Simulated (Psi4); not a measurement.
# IBr (iodine monobromide): wB97M-V/def2-TZVP (core potential)

What is the energy change on altering one bond length of IBr (iodine monobromide) at wB97M-V/def2-TZVP (core potential)? 

Program for the calculation: Psi4 1.11.

2 further runs of the same task are left out: 2 that didn't finish.

**Measured values to compare with.**

NIST CCCBDB quotes, for the gas: dipole moment 0.74 D.

The runs below are set against these values where they give the same quantity.

## (1) The molecule

IBr: 2 atoms, total charge 0, spin state singlet. As SMILES, `BrI`. The coordinates come from a PBE0-D4/def2-TZVP relaxation.

Bond lengths: Br1–I2 2.464 Å.

## (2) A single-point energy at wB97M-V/def2-TZVP (core potential)

File job.py:

```python
import psi4

psi4.set_memory(2200000000)
psi4.set_num_threads(1)
psi4.set_output_file('run.log', False)

geom = psi4.geometry("""
Br     0.000000     0.000000    -0.002890
I      0.000000     0.000000     2.460860
symmetry c1
no_reorient
no_com
""")

psi4.set_options({
    'puream': True,
    'e_convergence': 1e-09,
    'd_convergence': 1e-08,
    'scf_type': 'pk',
    'dft_radial_points': 99,
    'dft_spherical_points': 590,
})

result = psi4.energy('wb97m-v/def2-TZVP')
print(f'wb97m-v/def2-TZVP energy: {result:.10f} Eh')
for k, v in sorted(psi4.core.scalar_variables().items()):
    print(f'{k:45s} {v:18.10f}')
```

Command:

```
python job.py
```

run.log:

```text
[...]
    !!!  WARNING: ECP capability is in beta. Please check occupations closely.  !!!
[...]
  Running in c1 symmetry.
[...]
  Nuclear repulsion =  187.937111856418085
[...]
  Multiplicity = 1
[...]
  Nalpha       = 30
  Nbeta        = 30
[...]
    Number of basis functions: 98
[...]
   @RKS iter   1: -2871.35085461734707   -3.86716e+00   1.52631e-02 DIIS/ADIIS
[...]
   @RKS iter  11: -2871.70770169118668   -6.82121e-12   8.30117e-09 DIIS
[...]
    Orbital Energies [Eh]
    ---------------------
    Doubly Occupied:
       1A   -483.532171     2A    -62.837012     3A    -56.524876
       4A    -56.520619     5A    -56.520619     6A     -8.919565
       7A     -7.049900     8A     -6.707887     9A     -6.693271
      10A     -6.693271    11A     -5.063776    12A     -5.045712
      13A     -5.045712    14A     -2.788098    15A     -2.784076
      16A     -2.784076    17A     -2.772687    18A     -2.772686
      19A     -2.082025    20A     -2.076360    21A     -2.076360
      22A     -2.061295    23A     -2.061294    24A     -0.934314
      25A     -0.804118    26A     -0.485856    27A     -0.444735
      28A     -0.444735    29A     -0.359501    30A     -0.359501
[...]
  @RKS Final Energy: -2871.70770169118668
   => Energetics <=
    Nuclear Repulsion Energy =            187.9371118564180847
    One-Electron Energy =               -4474.5070993782946971
    Two-Electron Energy =                1503.4053933598415824
    DFT Exchange-Correlation Energy =     -88.7846713572219812
    Empirical Dispersion Energy =           0.0000000000000000
    VV10 Nonlocal Energy =                  0.2415638280706922
    Total Energy =                      -2871.7077016911866849
[...]
 Multipole Moments:
 ------------------------------------------------------------------------------------
     Multipole            Electronic (a.u.)      Nuclear  (a.u.)        Total (a.u.)
 ------------------------------------------------------------------------------------
 L = 1.  Multiply by 2.5417464519 to convert [e a0] to [Debye]
 Dipole X            :          0.0000000            0.0000000            0.0000000
 Dipole Y            :         -0.0000000            0.0000000           -0.0000000
 Dipole Z            :       -115.7608642          116.0676400            0.3067759
 Magnitude           :                                                    0.3067759
[...]
```

Standard output:

```text
wb97m-v/def2-TZVP energy: -2871.7077016912 Eh
CURRENT ENERGY                                  -2871.7077016912
CURRENT REFERENCE ENERGY                        -2871.7077016912
DD SOLVATION ENERGY                                 0.0000000000
DFT FUNCTIONAL TOTAL ENERGY                     -2871.7077016912
DFT TOTAL ENERGY                                -2871.7077016912
DFT VV10 ENERGY                                     0.2415638281
DFT XC ENERGY                                     -88.7846713572
GRID ELECTRONS ALPHA                               29.9999995834
GRID ELECTRONS BETA                                29.9999995834
GRID ELECTRONS TOTAL                               59.9999991668
NUCLEAR REPULSION ENERGY                          187.9371118564
ONE-ELECTRON ENERGY                             -4474.5070993783
PCM POLARIZATION ENERGY                             0.0000000000
PE ENERGY                                           0.0000000000
SCF ITERATION ENERGY                            -2871.7077016912
SCF ITERATIONS                                     11.0000000000
SCF TOTAL ENERGY                                -2871.7077016912
TWO-ELECTRON ENERGY                              1503.4053933598
XC GRID RADIAL POINTS                              99.0000000000
XC GRID SPHERICAL POINTS                          590.0000000000
XC GRID TOTAL POINTS                           105061.0000000000
```

Wall time 25 s (1 thread of Intel Xeon Platinum 8259CL at 2.50GHz (Skylake/Cascade Lake), shared host); peak memory 1.1 GiB.

## (3) The distorted shape at the same level

File input.dat:

```
memory 2.2 GB

molecule system {
  0 1
  Br     0.000000     0.000000    -2.959340
  I      0.000000     0.000000     2.460860
  symmetry c1
}

set {
  reference rks
  puream true
  e_convergence 1e-09
  d_convergence 1e-06
  scf_type pk
  dft_radial_points 99
  dft_spherical_points 590
  level_shift 0.3
  level_shift_cutoff 1e-09
  maxiter 150
}

energy_value, wavefunction = energy('wb97m-v/def2-TZVP', return_wfn=True)
```

Command:

```
psi4 input.dat output.dat -n 1
```

output.dat:

```text
[...]
    !!!  WARNING: ECP capability is in beta. Please check occupations closely.  !!!
[...]
  Running in c1 symmetry.
[...]
  Nuclear repulsion =   85.426747968017779
[...]
  Multiplicity = 1
[...]
  Nalpha       = 30
  Nbeta        = 30
[...]
    Number of basis functions: 98
[...]
   @RKS iter   1: -2870.94035323976277   -3.95816e+00   1.64063e-02 ADIIS/DIIS/SHIFT
[...]
   @RKS iter  67: -2871.53318219058519   -6.30280e-10   2.14368e-07 DIIS/SHIFT
[...]
    Orbital Energies [Eh]
    ---------------------
    Doubly Occupied:
       1A   -483.521853     2A    -62.826602     3A    -56.514835
       4A    -56.510038     5A    -56.510038     6A     -8.908548
       7A     -7.069329     8A     -6.698130     9A     -6.681644
      10A     -6.681644    11A     -5.084366    12A     -5.064407
      13A     -5.064407    14A     -2.777677    15A     -2.773443
      16A     -2.773443    17A     -2.760733    18A     -2.760733
      19A     -2.101353    20A     -2.095810    21A     -2.095810
      22A     -2.079369    23A     -2.079368    24A     -0.871479
      25A     -0.835949    26A     -0.400952    27A     -0.400952
      28A     -0.395969    29A     -0.395969    30A     -0.344711
[...]
  @RKS Final Energy: -2871.53318219058519
   => Energetics <=
    Nuclear Repulsion Energy =             85.4267479680177786
    One-Electron Energy =               -4269.5283233646678127
    Two-Electron Energy =                1401.0159364794396879
    DFT Exchange-Correlation Energy =     -88.6934497762345870
    Empirical Dispersion Energy =           0.0000000000000000
    VV10 Nonlocal Energy =                  0.2459065028599461
    Total Energy =                      -2871.5331821905851939
[...]
 Multipole Moments:
 ------------------------------------------------------------------------------------
     Multipole            Electronic (a.u.)      Nuclear  (a.u.)        Total (a.u.)
 ------------------------------------------------------------------------------------
 L = 1.  Multiply by 2.5417464519 to convert [e a0] to [Debye]
 Dipole X            :         -0.0000082            0.0000000           -0.0000082
 Dipole Y            :         -0.0000004            0.0000000           -0.0000004
 Dipole Z            :        123.9099916         -122.8538174            1.0561742
 Magnitude           :                                                    1.0561742
[...]
```

Wall time 94 s (1 thread of Intel Xeon Platinum 8259CL at 2.50GHz (Skylake/Cascade Lake), shared host); peak memory 0.95 GiB.

## (4) What came out

Level: wB97M-V/def2-TZVP (core potential).

| quantity | value |
| --- | --- |
| first shape: total energy | -2871.70770 Eh |
| first shape: dipole moment | 0.78 D |
| first shape: HOMO energy | -9.78 eV |
| first shape: LUMO energy | -1.52 eV |
| first shape: HOMO–LUMO gap | 8.26 eV |
| distorted shape: total energy | -2871.53318 Eh |
| distorted shape: dipole moment | 2.68 D |
| distorted shape: HOMO energy | -9.38 eV |
| energy change with the Br1–I2 bond stretched from 2.464 to 5.420 Å | 4.749 eV |

**Reading.** One bond (distorted shape) is far stretched, which a spin-restricted single reference describes badly; a broken-symmetry solution may lie lower. With the Br1–I2 bond stretched from 2.464 to 5.420 Å the energy rises by 4.75 eV (458 kJ/mol). The first shape isn't relaxed at this level, so the change isn't measured from a minimum. A restricted reference can't describe the breaking bond well at this length. The measured dipole moment is 0.74 D (NIST CCCBDB); the computed value is 0.04 D (5 %) too high.
